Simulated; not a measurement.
# Al with one O guest: a line through an energy map, part 2 of 2

One line of a two-coordinate grid on Al with one O guest (9 atoms in the cell): place of O9 along a2 is varied, at place of O9 along a1 = 0.333.

DFT PBE+D3(BJ), scalar-relativistic, plane waves, PAW. The steps go on from the part before.

## 7. Grid point (4/12, 3/12) of the map's two axes

Contents of input.yaml:

```yaml
crystal:
  lattice:
    - [-1.4017850509, 2.4279629295, -4.6750895444]
    - [-1.4017850509, 2.4279629295, 4.6750895444]
    - [5.6071402037, -1.0e-10, 0.0]
  atoms:
    - { symbol: Al, position: [0.7916666667, 0.5416666667, 0.3333333333] }
    - { symbol: Al, position: [0.2916666667, 0.0416666667, 0.3333333333] }
    - { symbol: Al, position: [0.7916666667, 0.5416666667, 0.8333333333] }
    - { symbol: Al, position: [0.2916666667, 0.0416666667, 0.8333333333] }
    - { symbol: Al, position: [0.2083333333, 0.4583333333, 0.1666666667] }
    - { symbol: Al, position: [0.7083333333, 0.9583333333, 0.1666666667] }
    - { symbol: Al, position: [0.2083333333, 0.4583333333, 0.6666666667] }
    - { symbol: Al, position: [0.7083333333, 0.9583333333, 0.6666666667] }
    - { symbol: O, position: [0.8332983748, 0.3332983748, 0.999930083] }
basis:
  ecutwfc: 420
kpoints:
  mp_grid: { grid: [8, 8, 8] }
hamiltonian:
  xc: pbe
  pseudopotentials: { kind: paw, paw: { folder: soft_1 } }
  dispersion: d3bj
scf:
  occupations: { method: gaussian, width: 0.15 }
output:
  forces: true
  stress: true
  eigenvalues: true
  write_density: true
  write_potential: true
  elf: true
  volumetric_format: npy
```

Run with:

```
$ dft run input.yaml --threads 4 --pin off --max-ram 8192MiB --backend cpu --events-out ev --progress --plain --runs-dir out
```

The program printed, shortened:

```text
[...]
SCF converged after 8 iterations
Free energy (F): -4868.917912 eV
[...]
E sigma→0 (E₀):  -4868.899439 eV
Entropy (-TS):   -0.036946 eV (-4.105 meV/atom)
Fermi energy:    9.149347 eV
[...]
--- Forces (eV/Å), atoms counted from 1 ---
  atom   1  Al     0.89352028     0.15076155     0.52947186
  atom   2  Al    -0.07947662     0.51658404     0.15215202
  atom   3  Al    -2.75979284     1.02401065     2.75382281
  atom   4  Al     0.25304820    -1.19988786     0.60451803
  atom   5  Al     0.49331130     2.89705901    -2.74828803
  atom   6  Al     0.91314566    -0.81886501    -0.60436106
  atom   7  Al    -0.40853580     0.32735833    -0.15231515
  atom   8  Al    -0.57743401    -0.69849669    -0.53000579
[...]
--- Stress (GPa, compression-positive) ---
        9.169800      -1.548615      -2.768940
       -1.548620      10.949727      -1.593077
       -2.768938      -1.593077       8.498927
  P = ⅓ Tr σ = 9.5395 GPa (95.395 kbar)
--- Band table (eV; the first three rows and the last of 260) ---
  k-point 0: bands = ["-13.5828", "-1.6545", "-0.5233", "-0.2488", "0.1077", "3.8832", "4.4347", "4.4673", "4.8008", "5.1934", "5.3810", "5.4959", "5.5163", "6.7117", "7.3522", "8.5845", "8.7941", "10.5455", "10.8955", "11.3929", "12.7129", "15.1721", "16.1330", "16.1514"]
[...]
```

Wall time 53 s (4 threads of Arm Neoverse N1, shared host); peak memory 0.89 GiB.

The maps below are laid out on this run's own conventional cell (a, b, c = 9.350, 5.607, 6.741 Å).

Density in a lattice plane of the grid's cell (edges 9.35 and 6.74 Å, at 0.000 of the third edge), which holds Al.

Ten even steps from '0' (0.06 e/Å³) to '9' (3.47 e/Å³):
```
000025410000000000000000
000111000000000000000000
000000000000000000000000
000000000000000000000000
000000000000000000000000
000000000000000000000000
000000000000000000000000
000000000000000000000000
000000000000000000000000
000000000000000000000000
000000000000000000000000
000000011100000000000000
000001352000000000000000
000015951000000000000000
```
Columns run along the first of these edges and rows up along the second, over one cell in 24 and 14 even steps from the bottom left corner. Atoms in the plane (fractional): Al at (0.54, 0.33), Al at (0.04, 0.33), Al at (0.46, 0.67), Al at (0.96, 0.67).

ELF in the same plane.

Values, 8 rows by 12 columns:
```
0.48 0.27 0.72 0.41 0.32 0.45 0.48 0.60 0.46 0.53 0.59 0.44
0.02 0.24 0.19 0.52 0.63 0.46 0.04 0.53 0.56 0.59 0.53 0.55
0.20 0.53 0.66 0.65 0.57 0.07 0.18 0.55 0.56 0.50 0.60 0.09
0.62 0.59 0.59 0.55 0.59 0.59 0.62 0.58 0.54 0.57 0.54 0.58
0.18 0.07 0.57 0.65 0.66 0.53 0.20 0.09 0.60 0.50 0.56 0.55
0.04 0.46 0.63 0.52 0.19 0.24 0.02 0.55 0.53 0.59 0.56 0.53
0.48 0.45 0.32 0.41 0.72 0.27 0.48 0.44 0.59 0.53 0.46 0.60
0.30 0.26 0.52 0.80 0.52 0.26 0.30 0.46 0.49 0.29 0.49 0.46
```
Columns run along the first of these edges and rows up along the second, over one cell in 12 and 8 even steps from the bottom left corner. Atoms in the plane (fractional): Al at (0.54, 0.33), Al at (0.04, 0.33), Al at (0.46, 0.67), Al at (0.96, 0.67).

Both are smooth fields of the valence electrons: close to the nuclei they are not physical.

Outside the cores ELF peaks at 0.86 on the O–Al line, 0.6 Å from O; 0.82 in the shell around O, 0.6 Å from O; 0.74 on the Al–Al line, 1.2 Å from Al.

## 8. Grid point (4/12, 4/12) of the map's two axes

Changes to input.yaml since step 7:

```diff
@@ -14,3 +14,3 @@
     - { symbol: Al, position: [0.7083333333, 0.9583333333, 0.6666666667] }
-    - { symbol: O, position: [0.8332983748, 0.3332983748, 0.999930083] }
+    - { symbol: O, position: [0.8749650415, 0.2916317082, 0.999930083] }
 basis:
```

Run with:

```
$ dft run input.yaml --threads 4 --pin off --max-ram 8192MiB --backend cpu --events-out ev --progress --plain --runs-dir out
```

The program printed, shortened:

```text
[...]
SCF converged after 8 iterations
Free energy (F): -4867.545605 eV
[...]
E sigma→0 (E₀):  -4867.526125 eV
Entropy (-TS):   -0.038960 eV (-4.329 meV/atom)
Fermi energy:    9.108928 eV
[...]
--- Forces (eV/Å), atoms counted from 1 ---
  atom   1  Al     0.77540088     0.05437916     0.59184524
  atom   2  Al    -0.03542600     0.31169443    -0.01432856
  atom   3  Al    -0.59905440     0.30971915     0.88412654
  atom   4  Al     0.20618959    -0.90090378     0.56893914
  atom   5  Al     2.41514528    12.41314345    -8.00885308
  atom   6  Al     0.79135161    -0.68396673    -0.26693837
  atom   7  Al    -0.54622223     0.41860260    -0.10550336
  atom   8  Al    -0.94229157    -1.05222026    -0.69881864
[...]
--- Stress (GPa, compression-positive) ---
        8.274738       2.361814      -0.199669
        2.361812      23.919993     -11.977588
       -0.199670     -11.977593      11.665424
  P = ⅓ Tr σ = 14.6201 GPa (146.201 kbar)
--- Band table (eV; the first three rows and the last of 260) ---
  k-point 0: bands = ["-13.6159", "-1.7201", "-0.3921", "-0.1908", "0.2029", "3.8775", "4.4113", "4.4648", "4.7690", "5.1085", "5.3813", "5.4306", "5.5857", "6.6658", "7.2921", "8.4274", "8.7370", "10.0418", "11.2616", "11.4667", "12.6715", "15.1337", "16.1623", "16.2468"]
[...]
```

Wall time 54 s (4 threads of Arm Neoverse N1, shared host); peak memory 0.89 GiB.

## 9. Grid point (4/12, 5/12) of the map's two axes

Changes to input.yaml since step 8:

```diff
@@ -14,3 +14,3 @@
     - { symbol: Al, position: [0.7083333333, 0.9583333333, 0.6666666667] }
-    - { symbol: O, position: [0.8749650415, 0.2916317082, 0.999930083] }
+    - { symbol: O, position: [0.9166317082, 0.2499650415, 0.999930083] }
 basis:
@@ -29,5 +29 @@
   eigenvalues: true
-  write_density: true
-  write_potential: true
-  elf: true
-  volumetric_format: npy
```

Run with:

```
$ dft run input.yaml --threads 4 --pin off --max-ram 8192MiB --backend cpu --events-out ev --progress --plain --runs-dir out
```

The program printed, shortened:

```text
[...]
SCF converged after 8 iterations
Free energy (F): -4863.860949 eV
[...]
E sigma→0 (E₀):  -4863.840915 eV
Entropy (-TS):   -0.040067 eV (-4.452 meV/atom)
Fermi energy:    9.029761 eV
[...]
--- Forces (eV/Å), atoms counted from 1 ---
  atom   1  Al     0.58184781    -0.01403487     0.68041203
  atom   2  Al     0.09071948     0.11936652    -0.31095415
  atom   3  Al    -0.35587543     0.21257492     0.74281191
  atom   4  Al     0.02489031    -0.39583937     0.06998391
  atom   5  Al     6.66116638    33.58750832   -10.77602639
  atom   6  Al     0.51617777    -0.44758078    -0.01586699
  atom   7  Al    -0.62453625     0.47074779    -0.01154434
  atom   8  Al    -1.65606786    -1.97551654    -0.65334963
[...]
--- Stress (GPa, compression-positive) ---
       11.135598       9.898779      -0.850418
        9.898781      56.069520     -16.518269
       -0.850419     -16.518269      12.086737
  P = ⅓ Tr σ = 26.4306 GPa (264.306 kbar)
--- Band table (eV; the first three rows and the last of 260) ---
  k-point 0: bands = ["-13.5233", "-1.7864", "-0.4026", "-0.0417", "0.4978", "3.8646", "4.3452", "4.5068", "4.6903", "4.9697", "5.3486", "5.3632", "5.6403", "6.5609", "7.1868", "8.1180", "8.6482", "9.5636", "11.4432", "11.6345", "12.5636", "15.0707", "16.2394", "16.3069"]
[...]
```

It took 38 s on 4 threads of Arm Neoverse N1, shared host; peak memory 0.87 GiB.

## 10. The run at (4/12, 6/12) of the map's two axes

Changes to input.yaml since step 9:

```diff
@@ -14,3 +14,3 @@
     - { symbol: Al, position: [0.7083333333, 0.9583333333, 0.6666666667] }
-    - { symbol: O, position: [0.9166317082, 0.2499650415, 0.999930083] }
+    - { symbol: O, position: [0.9582983748, 0.2082983748, 0.999930083] }
 basis:
@@ -29 +29,5 @@
   eigenvalues: true
+  write_density: true
+  write_potential: true
+  elf: true
+  volumetric_format: npy
```

Run with:

```
$ dft run input.yaml --threads 4 --pin off --max-ram 8192MiB --backend cpu --events-out ev --progress --plain --runs-dir out
```

The program printed, shortened:

```text
Warning: RAYON_NUM_THREADS=4 ignored (pool sized by the plan → 4); use --threads N
[...]
[... 4 set-up lines as earlier in the session ...]
[...]
Crystal: 9 atoms, lattice volume = 127.293 Å³
Basis set: ecut = 420 eV, 2495 PW (Γ), exchange–correlation on 80×80×80 points (8 copies of the dense FFT grid, shifted against one another)
Bands: 24, of which v1, the nominal top of the filled ones, is band 15 counted from 1 (14 counted from 0)
[... 2 set-up lines as earlier in the session ...]
k-points: 150 of 512 (time reversal used)
[...]
SCF iter   1: F=—  HF=-4863.109200 eV  |F-HF|=—  |Δ(HF+E_count)|=         —  Δρ=5.06e-2  dr2=4.42e0  ethr=3.10e-3  ⟨swp⟩=7.5  Hψ=21833  notcnv=0
[...]
SCF converged after 8 iterations
Free energy (F): -4861.440568 eV
[...]
E sigma→0 (E₀):  -4861.420350 eV
Entropy (-TS):   -0.040437 eV (-4.493 meV/atom)
Fermi energy:    8.990424 eV
[...]
--- Forces (eV/Å), atoms counted from 1 ---
  atom   1  Al     0.30489511    -0.00635670     0.56704890
  atom   2  Al     0.30489511    -0.00635670    -0.56704890
  atom   3  Al    -0.21500520     0.01030727     0.51291675
  atom   4  Al    -0.21500520     0.01030727    -0.51291675
  atom   5  Al     9.57355389    48.27018071     0.00000000
  atom   6  Al     0.37890384    -0.35861171     0.00000000
  atom   7  Al    -0.64954402     0.48533400     0.00000000
  atom   8  Al    -2.16650471    -2.65691540     0.00000000
[...]
--- Stress (GPa, compression-positive) ---
       13.040198      15.171200       0.000000
       15.171206      78.969805       0.000000
        0.000000       0.000000       8.236346
  P = ⅓ Tr σ = 33.4154 GPa (334.154 kbar)
--- Band table (eV; the first three rows and the last of 150) ---
[... band rows left out ...]
[...]
```

It took 28 s on 4 threads of Arm Neoverse N1, shared host; peak memory 0.66 GiB.

## 11. What came out

The summary covers parts 1 to 2.

```
place of O9 along a2  step  energy (eV)  slope (eV per unit fraction)  pressure (GPa)  largest force on an atom (eV/Å)
               0.000     3          7.5                             0            33.5                             49.3
               0.083     4          5.1                           −48            26.5                             36.0
               0.167     6          1.4                           −33            14.6                             15.0
               0.250     7          0.0                             0             9.5                              4.0
               0.333     8          1.4                            33            14.6                             15.0
               0.417     9          5.1                            48            26.4                             35.9
               0.500    10          7.5                             0            33.4                             49.2
               0.583     –          5.1                           −48            26.4                             35.9
               0.667     –          1.4                           −33            14.6                             15.0
               0.750     –          0.0                             0             9.5                              4.0
               0.833     –          1.4                            33            14.6                             15.0
               0.917     –          5.1                            48            26.5                             36.0
```

Energies count from the lowest point of the line. Rows without a step come from runs not printed here or follow by symmetry. Slopes come from the forces (and the stress, where the cell changes), not from differences of energies.

| run | outcome |
| --- | --- |
| step 5, run with lower_state_search light, mixing.algorithm msr1, mixing.beta 0.3, preconditioner kerker (against step 4) | 0.0 meV/atom |

Along the line the energy is lowest at 0.250. The line crosses 2 dips, all of one depth. The highest point computed, at 0.000, lies 7.5 eV above the lowest. This is one cut through a surface in two coordinates; the map's lowest point lies off it. The host is rigid and the atom is kept to this plane, so wells and barriers of the map are not those of diffusion. The final runs have no spin polarisation, so no magnetic state was tried and one may lie lower. Where forces pass 15 eV/Å atoms stand far too close, the PAW spheres overlap strongly and those numbers are rough.
